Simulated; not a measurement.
**C₁₀H₂₂S: single points with varied inputs**

How do the results and run time of C₁₀H₂₂S respond when the settings are drawn wide?

Method: the settings change from run to run; program: unnamed code, Gaussian basis.

## Step 1: The molecule

The structure was relaxed beforehand with PBE0-D4 in a triple-zeta def2 set.

33 atoms, charge 0, spin multiplicity 1.

Atoms are counted from 1 here; the program's logs count them from 0.

Bond lengths: C1–C2 1.519 Å, C1–H12 1.094 Å, C1–H13 1.092 Å, C1–H14 1.094 Å, C2–C3 1.520 Å, C2–H15 1.096 Å, C2–H16 1.096 Å, C3–C4 1.521 Å, C3–H17 1.098 Å, C3–H18 1.096 Å, C4–C5 1.523 Å, C4–H19 1.096 Å, C4–H20 1.098 Å, C5–C6 1.521 Å, C5–H21 1.097 Å, C5–H22 1.096 Å, C6–C7 1.521 Å, C6–H23 1.098 Å and more. Angles: C2–C1–H12 111.1°, C2–C1–H13 111.7°, C2–C1–H14 111.1°, H12–C1–H13 107.7°, H12–C1–H14 107.4°, H13–C1–H14 107.7°, C1–C2–C3 113.1°, C1–C2–H15 109.7°, C1–C2–H16 109.6°, C3–C2–H15 109.2°, C3–C2–H16 109.1°, H15–C2–H16 105.9°, C2–C3–C4 113.1°, C2–C3–H17 109.3°, C2–C3–H18 108.9°, C4–C3–H17 109.2°, C4–C3–H18 110.1°, H17–C3–H18 106.0° and more.

## Step 2: PBE/6-31G

Set apart from the defaults: charge +1, multiplicity 2, density fitting with def2-universal-jkfit, a point charge of -1.00 e beside it, D3(BJ) dispersion.

Contents of in.yaml:

```yaml
crystal:
  periodic: [false, false, false]
  atoms:
    - {symbol: C, position_ang: [0.106903, 3.045335, 3.759581]}
    - {symbol: C, position_ang: [-0.154770, 3.361167, 2.297355]}
    - {symbol: C, position_ang: [0.318089, 2.264608, 1.357190]}
    - {symbol: C, position_ang: [0.055638, 2.578677, -0.107270]}
    - {symbol: C, position_ang: [0.593005, 1.540317, -1.082591]}
    - {symbol: C, position_ang: [-0.071258, 0.176216, -0.979414]}
    - {symbol: C, position_ang: [0.444033, -0.808498, -2.017462]}
    - {symbol: C, position_ang: [-0.254948, -2.160859, -2.010659]}
    - {symbol: C, position_ang: [-0.039108, -2.959965, -0.734162]}
    - {symbol: C, position_ang: [-0.705222, -4.325012, -0.738722]}
    - {symbol: S, position_ang: [0.037876, -5.384646, -2.019232]}
    - {symbol: H, position_ang: [1.175205, 2.903125, 3.946351]}
    - {symbol: H, position_ang: [-0.240294, 3.848105, 4.414154]}
    - {symbol: H, position_ang: [-0.403742, 2.126379, 4.061583]}
    - {symbol: H, position_ang: [0.339017, 4.302565, 2.029318]}
    - {symbol: H, position_ang: [-1.227077, 3.529255, 2.142735]}
    - {symbol: H, position_ang: [1.393567, 2.100045, 1.504456]}
    - {symbol: H, position_ang: [-0.171772, 1.324209, 1.634394]}
    - {symbol: H, position_ang: [0.502112, 3.551866, -0.342372]}
    - {symbol: H, position_ang: [-1.024243, 2.697254, -0.263320]}
    - {symbol: H, position_ang: [1.674100, 1.427102, -0.931382]}
    - {symbol: H, position_ang: [0.469798, 1.914291, -2.105625]}
    - {symbol: H, position_ang: [-1.156548, 0.293494, -1.099874]}
    - {symbol: H, position_ang: [0.081389, -0.230466, 0.024906]}
    - {symbol: H, position_ang: [0.335499, -0.360598, -3.011759]}
    - {symbol: H, position_ang: [1.521287, -0.957833, -1.871219]}
    - {symbol: H, position_ang: [-1.331777, -2.016536, -2.165495]}
    - {symbol: H, position_ang: [0.095652, -2.747128, -2.865902]}
    - {symbol: H, position_ang: [1.035266, -3.082811, -0.553890]}
    - {symbol: H, position_ang: [-0.435935, -2.406600, 0.122971]}
    - {symbol: H, position_ang: [-1.775444, -4.223432, -0.933996]}
    - {symbol: H, position_ang: [-0.572811, -4.809186, 0.229631]}
    - {symbol: H, position_ang: [-0.613456, -6.510410, -1.690269]}
basis:
  gaussian: {orbitals: 6-31G, fitting: {mean_field: def2-universal-jkfit}, point_charges: [{charge: -1.00, position_ang: [4.864, -0.701, 0.530]}]}
total_charge: 1
magnetization: {spin_polarized: true, initial_magnetization: 1}
hamiltonian: {xc: {name: PBE}, dispersion: d3bj}
output: {forces: true}
```

Started as:

```bash
dft run in.yaml --threads 11 --pin off --events-out ev --progress --plain --max-ram 174080MiB --backend cpu
```

Log, cut to the lines that bear on the results:

```text
Functional definition: PBE
  name "PBE"
  cite "Perdew, Burke & Ernzerhof, Phys. Rev. Lett. 77, 3865 (1996) doi:10.1103/PhysRevLett.77.3865"
  parent pbe
[...]
1274 factors; integrals over basis functions are off by at most 6.6e-2 eV
[...]
mean field -21535.49146270 eV, -791.4147139737 hartree, gradient 2.3e-6 eV, S^2 0.750556; 10 other end points of the search recorded, 0 dependent functions left out
[...]
reference -21535.49150521 eV, -791.4147155361 hartree; 49, 48 occupied and 98, 99 virtual orbitals, 1274 factors
Total energy: -21536.32721223 eV, -791.4454272026 hartree
Atom 0 at     0.106903     3.045335     3.759581 Å, force     0.273210    -0.328856     0.076080 eV/Å
Atom 1 at    -0.154770     3.361167     2.297355 Å, force    -0.120339     0.455765    -0.102595 eV/Å
Atom 2 at     0.318089     2.264608     1.357190 Å, force     0.403403    -0.488814     0.207557 eV/Å
Atom 3 at     0.055638     2.578677    -0.107270 Å, force    -0.777805     0.817892    -0.270986 eV/Å
Atom 4 at     0.593005     1.540317    -1.082591 Å, force     0.538195    -0.949299     0.491522 eV/Å
Atom 5 at    -0.071258     0.176216    -0.979414 Å, force    -0.460893     0.749051    -0.194606 eV/Å
Atom 6 at     0.444033    -0.808498    -2.017462 Å, force     0.674192    -0.637634    -0.226312 eV/Å
Atom 7 at    -0.254948    -2.160859    -2.010659 Å, force    -0.416516     0.440718     0.288266 eV/Å
[...]
Atom 17 at    -0.171772     1.324209     1.634394 Å, force    -0.128930    -0.545893    -0.068156 eV/Å
Atom 18 at     0.502112     3.551866    -0.342372 Å, force     0.148790     0.322802    -0.041869 eV/Å
Atom 19 at    -1.024243     2.697254    -0.263320 Å, force    -0.388812     0.048272    -0.110048 eV/Å
Atom 20 at     1.674100     1.427102    -0.931382 Å, force     0.368816    -0.111980    -0.020757 eV/Å
Atom 21 at     0.469798     1.914291    -2.105625 Å, force    -0.159056     0.443663    -0.428829 eV/Å
Atom 22 at    -1.156548     0.293494    -1.099874 Å, force    -0.447169     0.073023     0.040236 eV/Å
Atom 23 at     0.081389    -0.230466     0.024906 Å, force     0.234765    -0.356993     0.466205 eV/Å
Atom 24 at     0.335499    -0.360598    -3.011759 Å, force    -0.113145     0.249304    -0.330766 eV/Å
Atom 25 at     1.521287    -0.957833    -1.871219 Å, force     0.344657    -0.033818     0.056520 eV/Å
Atom 26 at    -1.331777    -2.016536    -2.165495 Å, force    -0.427970     0.039185    -0.108066 eV/Å
Atom 27 at     0.095652    -2.747128    -2.865902 Å, force     0.285215    -0.326572    -0.469162 eV/Å
Atom 28 at     1.035266    -3.082811    -0.553890 Å, force     0.346081     0.056545     0.121195 eV/Å
Atom 29 at    -0.435935    -2.406600     0.122971 Å, force    -0.169721     0.217108     0.323910 eV/Å
Atom 30 at    -1.775444    -4.223432    -0.933996 Å, force    -0.464208    -0.089904    -0.086309 eV/Å
Atom 31 at    -0.572811    -4.809186     0.229631 Å, force    -0.016390    -0.350536     0.409108 eV/Å
Atom 32 at    -0.613456    -6.510410    -1.690269 Å, force    -0.594728    -1.122047     0.228632 eV/Å
Dipole moment:     0.068908    -1.077442    -0.048408 e Å
```

Run time: 6.5 s. Hardware: 11 threads of AMD EPYC 7R13, shared host.

Largest force 1.612 eV/Å, ⟨S²⟩ 0.751.

## Step 3: B3LYP5/6-31G

in.yaml, as its differences from that of step 2:

```diff
@@ -37,6 +37,4 @@
 basis:
-  gaussian: {orbitals: 6-31G, fitting: {mean_field: def2-universal-jkfit}, point_charges: [{charge: -1.00, position_ang: [4.864, -0.701, 0.530]}]}
-total_charge: 1
-magnetization: {spin_polarized: true, initial_magnetization: 1}
-hamiltonian: {xc: {name: PBE}, dispersion: d3bj}
+  gaussian: {orbitals: 6-31G}
+hamiltonian: {xc: {name: B3LYP5}}
 output: {forces: true}
```

Launched as before.

Log, cut to the lines that bear on the results:

```text
Functional definition: B3LYP5
  name "B3LYP5"
  cite "Stephens, Devlin, Chabalowski & Frisch, J. Phys. Chem. 98, 11623 (1994) doi:10.1021/j100096a001"
  cite "Becke, Phys. Rev. A 38, 3098 (1988) doi:10.1103/PhysRevA.38.3098"
  cite "Lee, Yang & Parr, Phys. Rev. B 37, 785 (1988) doi:10.1103/PhysRevB.37.785"
  cite "Vosko, Wilk & Nusair, Can. J. Phys. 58, 1200 (1980) doi:10.1139/p80-159"
[...]
2114 factors; integrals over basis functions are off by at most 2.6e-4 eV
[...]
mean field -21552.20548962 eV, -792.0289431341 hartree, gradient 6.2e-5 eV, S^2 0.000000; 0 other end points of the search recorded, 0 dependent functions left out
[...]
reference -21552.20586013 eV, -792.0289567499 hartree; 49, 49 occupied and 98, 98 virtual orbitals, 2114 factors
Total energy: -21552.20586013 eV, -792.0289567499 hartree
[...]
Atom 23 at     0.081389    -0.230466     0.024906 Å, force     0.011599    -0.054128     0.131034 eV/Å
Atom 24 at     0.335499    -0.360598    -3.011759 Å, force    -0.006100     0.064240    -0.145917 eV/Å
Atom 25 at     1.521287    -0.957833    -1.871219 Å, force     0.156446    -0.019053     0.009729 eV/Å
Atom 26 at    -1.331777    -2.016536    -2.165495 Å, force    -0.151766     0.025424    -0.028727 eV/Å
Atom 27 at     0.095652    -2.747128    -2.865902 Å, force     0.038169    -0.051574    -0.101680 eV/Å
Atom 28 at     1.035266    -3.082811    -0.553890 Å, force     0.126342    -0.007620     0.033619 eV/Å
Atom 29 at    -0.435935    -2.406600     0.122971 Å, force    -0.043216     0.072043     0.117722 eV/Å
Atom 30 at    -1.775444    -4.223432    -0.933996 Å, force    -0.104694     0.030602     0.039730 eV/Å
Atom 31 at    -0.572811    -4.809186     0.229631 Å, force    -0.039031    -0.010049     0.133678 eV/Å
Atom 32 at    -0.613456    -6.510410    -1.690269 Å, force    -0.412408    -0.833413     0.166809 eV/Å
Dipole moment:    -0.242553     0.084092     0.300213 e Å
```

Wall time 2.1 s (11 threads of AMD EPYC 7R13, shared host).

Largest force 1.811 eV/Å, dipole 1.90 D.

## Step 4: PBEsol/aug-cc-pVTZ

Options: a grid of angular degree 47, D3(BJ) dispersion.

in.yaml, as its differences from that of step 3:

```diff
@@ -37,4 +37,4 @@
 basis:
-  gaussian: {orbitals: 6-31G}
-hamiltonian: {xc: {name: B3LYP5}}
+  gaussian: {orbitals: aug-cc-pVTZ, final_grid: {core_spheres: 20, valence_spheres: 16, degree: 47}}
+hamiltonian: {xc: {name: PBEsol}, dispersion: d3bj}
 output: {forces: true}
```

Started as:

```bash
dft run in.yaml --threads 11 --pin off --events-out ev --progress --plain --max-ram 174080MiB --backend cuda --devices 0, --max-vram 75GiB
```

Log, cut to the lines that bear on the results:

```text
Functional definition: PBEsol
  name "PBEsol"
  cite "Perdew et al., Phys. Rev. Lett. 100, 136406 (2008) doi:10.1103/PhysRevLett.100.136406"
  cite "Perdew, Burke & Ernzerhof, Phys. Rev. Lett. 77, 3865 (1996) doi:10.1103/PhysRevLett.77.3865"
  parent pbesol
[...]
3715 factors; their error is unknown
[...]
mean field -21484.63728791 eV, -789.5458575207 hartree, gradient 2.6e-5 eV, S^2 0.000000; 0 other end points of the search recorded, 0 dependent functions left out
[...]
reference -21484.63741073 eV, -789.5458620340 hartree; 49, 49 occupied and 967, 967 virtual orbitals, 3715 factors
Total energy: -21484.97509778 eV, -789.5582718041 hartree
Atom 0 at     0.106903     3.045335     3.759581 Å, force    -0.050211     0.065571    -0.238501 eV/Å
Atom 1 at    -0.154770     3.361167     2.297355 Å, force     0.126755    -0.248265     0.106665 eV/Å
[...]
Atom 23 at     0.081389    -0.230466     0.024906 Å, force     0.042281    -0.128491     0.322547 eV/Å
Atom 24 at     0.335499    -0.360598    -3.011759 Å, force    -0.022960     0.140815    -0.284501 eV/Å
Atom 25 at     1.521287    -0.957833    -1.871219 Å, force     0.313238    -0.040872     0.044873 eV/Å
Atom 26 at    -1.331777    -2.016536    -2.165495 Å, force    -0.315350     0.039843    -0.041352 eV/Å
Atom 27 at     0.095652    -2.747128    -2.865902 Å, force     0.099784    -0.203681    -0.253292 eV/Å
Atom 28 at     1.035266    -3.082811    -0.553890 Å, force     0.321978    -0.032480     0.048172 eV/Å
Atom 29 at    -0.435935    -2.406600     0.122971 Å, force    -0.115571     0.173743     0.259315 eV/Å
Atom 30 at    -1.775444    -4.223432    -0.933996 Å, force    -0.319165     0.037986    -0.066497 eV/Å
Atom 31 at    -0.572811    -4.809186     0.229631 Å, force     0.037534    -0.145573     0.283051 eV/Å
Atom 32 at    -0.613456    -6.510410    -1.690269 Å, force    -0.190947    -0.324915     0.100977 eV/Å
Dipole moment:    -0.184323     0.146086     0.236770 e Å
```

Wall time 6.5 s (1 × H100 with 11 threads of AMD EPYC 7R13, shared host).

Largest force 0.471 eV/Å, dipole 1.60 D.

## Step 5: CCSD/6-31++G**

This run has correlated electrons set to all.

in.yaml, as its differences from that of step 4:

```diff
@@ -37,4 +37,4 @@
 basis:
-  gaussian: {orbitals: aug-cc-pVTZ, final_grid: {core_spheres: 20, valence_spheres: 16, degree: 47}}
-hamiltonian: {xc: {name: PBEsol}, dispersion: d3bj}
-output: {forces: true}
+  gaussian: {orbitals: "6-31++G**"}
+hamiltonian: {xc: {name: HF}}
+correlation: {method: ccsd, electrons: all}
```

Same command.

Log, cut to the lines that bear on the results:

```text
Functional definition: HF
  name "HF"
  cite "Fock, Z. Phys. 61, 126 (1930) doi:10.1007/BF01340294"
  parent pbe
[...]
3131 factors; integrals over basis functions are off by at most 1.3e-3 eV
[...]
mean field -21471.04172644 eV, -789.0462298519 hartree, gradient 9.6e-6 eV, S^2 0.000000; 0 other end points of the search recorded, 0 dependent functions left out
reference -21471.04172644 eV, -789.0462298519 hartree; 49, 49 occupied and 296, 296 virtual orbitals, 3131 factors
second order -45.28936206 eV of doubles, -0.00000000 eV of singles
cycle   1  -47.66774952 eV  change    -2.4e0 eV  update   1.3e-1
[...]
cycle   7  -49.00197606 eV  change   -4.8e-6 eV  update   9.3e-5
Total energy: -21520.04370250 eV, -790.8470192575 hartree
```

Run time: 6.5 s. Hardware: 1 × H100 with 11 threads of AMD EPYC 7R13, shared host.

T1 0.007.

## Step 6: HSE06/cc-pVTZ-DK

Options: D3(BJ) with three-body dispersion, high accuracy.

in.yaml, as its differences from that of step 5:

```diff
@@ -37,4 +37,4 @@
 basis:
-  gaussian: {orbitals: "6-31++G**"}
-hamiltonian: {xc: {name: HF}}
-correlation: {method: ccsd, electrons: all}
+  gaussian: {orbitals: cc-pVTZ-DK}
+hamiltonian: {xc: {name: HSE06}, dispersion: d3bjatm}
+accuracy: high
```

The command is unchanged.

Log, cut to the lines that bear on the results:

```text
Functional definition: HSE06
  name "HSE06"
  cite "Heyd, Scuseria & Ernzerhof, J. Chem. Phys. 118, 8207 (2003) doi:10.1063/1.1564060"
  cite "Krukau, Vydrov, Izmaylov & Scuseria, J. Chem. Phys. 125, 224106 (2006) doi:10.1063/1.2404663"
  cite "Heyd & Scuseria, J. Chem. Phys. 120, 7274 (2004) doi:10.1063/1.1668634"
  cite "Ernzerhof & Perdew, J. Chem. Phys. 109, 3313 (1998) doi:10.1063/1.476928"
  cite "Perdew, Burke & Ernzerhof, Phys. Rev. Lett. 77, 3865 (1996) doi:10.1103/PhysRevLett.77.3865"
  parent pbe
[...]
  # The whole range is PBE's own exchange, as in plane waves. The composition of these papers is wPBEh.
[...]
11929 factors; integrals over basis functions are off by at most 2.4e-7 eV
205 factors; integrals over basis functions are off by at most 1.9e-9 eV
[...]
mean field -21585.25084359 eV, -793.2433374933 hartree, gradient 6.6e-8 eV, S^2 0.000000; 0 other end points of the search recorded, 0 dependent functions left out
reference -21585.25085031 eV, -793.2433377402 hartree; 49, 49 occupied and 593, 593 virtual orbitals, 11929 factors
Total energy: -21585.78866827 eV, -793.2631021857 hartree
Relativity: scalar
```

It took 12 s on 1 × H100 with 11 threads of AMD EPYC 7R13, shared host; peak host memory 3.2 GiB.

## Step 7: PBE0-DH/cc-pVTZ-DK

in.yaml, as its differences from that of step 6:

```diff
@@ -38,3 +38,3 @@
   gaussian: {orbitals: cc-pVTZ-DK}
-hamiltonian: {xc: {name: HSE06}, dispersion: d3bjatm}
-accuracy: high
+hamiltonian: {xc: {name: PBE0-DH}}
+output: {forces: true}
```

The command is unchanged.

Log, cut to the lines that bear on the results:

```text
Functional definition: PBE0-DH
  name "PBE0-DH"
  cite "Brémond & Adamo, J. Chem. Phys. 135, 024106 (2011) doi:10.1063/1.3604569"
  cite "Perdew, Burke & Ernzerhof, Phys. Rev. Lett. 77, 3865 (1996) doi:10.1103/PhysRevLett.77.3865"
[...]
3597 factors; integrals over basis functions are off by at most 1.2e-3 eV
[...]
mean field -21578.44128866 eV, -792.9930909653 hartree, gradient 6.3e-6 eV, S^2 0.000000; 0 other end points of the search recorded, 0 dependent functions left out
15 core orbitals not correlated: weight in the atoms' cores, before any rotation towards them, 1.000 or more for the frozen orbitals, at most 0.000 for the correlated occupied ones
reference -21578.44132316 eV, -792.9930922334 hartree; 34, 34 occupied and 593, 593 virtual orbitals, 3597 factors
second order -64.37056848 eV of doubles, -0.00000000 eV of singles
[...]
Atom 23 at     0.081389    -0.230466     0.024906 Å, force    -0.012808     0.053645    -0.134913 eV/Å
Atom 24 at     0.335499    -0.360598    -3.011759 Å, force     0.008037    -0.059288     0.133388 eV/Å
Atom 25 at     1.521287    -0.957833    -1.871219 Å, force    -0.143702     0.018228    -0.013984 eV/Å
Atom 26 at    -1.331777    -2.016536    -2.165495 Å, force     0.141357    -0.015137     0.027715 eV/Å
Atom 27 at     0.095652    -2.747128    -2.865902 Å, force    -0.040164     0.076845     0.118328 eV/Å
Atom 28 at     1.035266    -3.082811    -0.553890 Å, force    -0.142948     0.010312    -0.032283 eV/Å
Atom 29 at    -0.435935    -2.406600     0.122971 Å, force     0.048404    -0.075022    -0.117345 eV/Å
Atom 30 at    -1.775444    -4.223432    -0.933996 Å, force     0.155600    -0.016592     0.022943 eV/Å
Atom 31 at    -0.572811    -4.809186     0.229631 Å, force    -0.016644     0.066067    -0.141095 eV/Å
Atom 32 at    -0.613456    -6.510410    -1.690269 Å, force     0.054279     0.090463    -0.029245 eV/Å
Dipole moment:    -0.189178     0.123493     0.238944 e Å
```

Wall time 9 s (1 × H100 with 11 threads of AMD EPYC 7R13, shared host); peak host memory 5.3 GiB.

Largest force 0.158 eV/Å, dipole 1.58 D.

## Step 8: revPBE/def2-SVP

This run has charge -1, multiplicity 2, atoms shaken by 0.08 Å, density fitting with def2-universal-jkfit, D4 dispersion, high accuracy.

Contents of in.yaml:

```yaml
crystal:
  periodic: [false, false, false]
  atoms:
    - {symbol: C, position_ang: [0.074497, 3.072936, 3.834327]}
    - {symbol: C, position_ang: [-0.259370, 3.408872, 2.305318]}
    - {symbol: C, position_ang: [0.322712, 2.375460, 1.362432]}
    - {symbol: C, position_ang: [0.039947, 2.630923, -0.189866]}
    - {symbol: C, position_ang: [0.506470, 1.533373, -1.053861]}
    - {symbol: C, position_ang: [-0.046338, 0.257894, -0.796776]}
    - {symbol: C, position_ang: [0.200896, -0.786562, -2.207009]}
    - {symbol: C, position_ang: [-0.174217, -2.213467, -2.012271]}
    - {symbol: C, position_ang: [-0.119086, -2.933374, -0.621672]}
    - {symbol: C, position_ang: [-0.824299, -4.176372, -0.604803]}
    - {symbol: S, position_ang: [0.025641, -5.260427, -1.823601]}
    - {symbol: H, position_ang: [1.164539, 2.889119, 3.906043]}
    - {symbol: H, position_ang: [-0.131298, 3.780633, 4.503821]}
    - {symbol: H, position_ang: [-0.437809, 2.123907, 3.994106]}
    - {symbol: H, position_ang: [0.317140, 4.431892, 1.920103]}
    - {symbol: H, position_ang: [-1.205057, 3.406604, 2.316358]}
    - {symbol: H, position_ang: [1.389679, 2.121260, 1.555453]}
    - {symbol: H, position_ang: [-0.146743, 1.254844, 1.486992]}
    - {symbol: H, position_ang: [0.349635, 3.554187, -0.437729]}
    - {symbol: H, position_ang: [-1.080749, 2.573872, -0.319488]}
    - {symbol: H, position_ang: [1.648847, 1.502593, -0.994051]}
    - {symbol: H, position_ang: [0.434276, 2.060447, -2.042768]}
    - {symbol: H, position_ang: [-1.236935, 0.346009, -1.133457]}
    - {symbol: H, position_ang: [0.032434, -0.126218, 0.025611]}
    - {symbol: H, position_ang: [0.268528, -0.366024, -3.015560]}
    - {symbol: H, position_ang: [1.371567, -0.849883, -1.752170]}
    - {symbol: H, position_ang: [-1.392513, -1.995670, -2.114940]}
    - {symbol: H, position_ang: [0.138389, -2.821599, -2.955189]}
    - {symbol: H, position_ang: [1.006360, -3.001953, -0.491064]}
    - {symbol: H, position_ang: [-0.446277, -2.324764, 0.193327]}
    - {symbol: H, position_ang: [-1.754831, -4.362178, -0.935606]}
    - {symbol: H, position_ang: [-0.575541, -4.981102, 0.225679]}
    - {symbol: H, position_ang: [-0.636032, -6.461790, -1.704296]}
basis:
  gaussian: {orbitals: def2-SVP, fitting: {mean_field: def2-universal-jkfit}}
total_charge: -1
magnetization: {spin_polarized: true, initial_magnetization: 1}
hamiltonian: {xc: {name: revPBE}, dispersion: d4}
accuracy: high
```

Started as:

```bash
dft run in.yaml --threads 11 --pin off --events-out ev --progress --plain --max-ram 174080MiB --backend cpu
```

Log:

```text
Functional definition: revPBE
  name "revPBE"
  cite "Zhang & Yang, Phys. Rev. Lett. 80, 890 (1998) doi:10.1103/PhysRevLett.80.890"
  cite "Perdew, Burke & Ernzerhof, Phys. Rev. Lett. 77, 3865 (1996) doi:10.1103/PhysRevLett.77.3865"
  parameter kappa = 1.245
  parameter beta = 0.06672455060314922
  exchange = pbe_x(kappa = kappa, mu = beta*pi^2/3)
  correlation = pbe_c(beta = beta)
1274 factors; integrals over basis functions are off by at most 3.4e-1 eV
mean field evaluation 1: about -21511.3635 eV, gradient 6.8e1 eV
mean field evaluation 2: about -21381.0551 eV, gradient 1.5e2 eV
mean field evaluation 4: about -21536.2670 eV, gradient 1.6e1 eV
mean field evaluation 8: about -21538.3605 eV, gradient 3.9e0 eV
mean field evaluation 16: about -21538.5309 eV, gradient 9.5e-1 eV
mean field evaluation 32: about -21537.9729 eV, gradient 4.4e0 eV
mean field -21538.55156856 eV, -791.5271707901 hartree, gradient 2.9e-8 eV, S^2 0.750787; 6 other end points of the search recorded, 0 dependent functions left out
reference -21538.55157678 eV, -791.5271710919 hartree; 50, 49 occupied and 218, 219 virtual orbitals, 1274 factors
Total energy: -21541.26144111 eV, -791.6267567693 hartree
```

It took 14 s on 11 threads of AMD EPYC 7R13, shared host.

⟨S²⟩ 0.751.

[end of part 1 of 2]
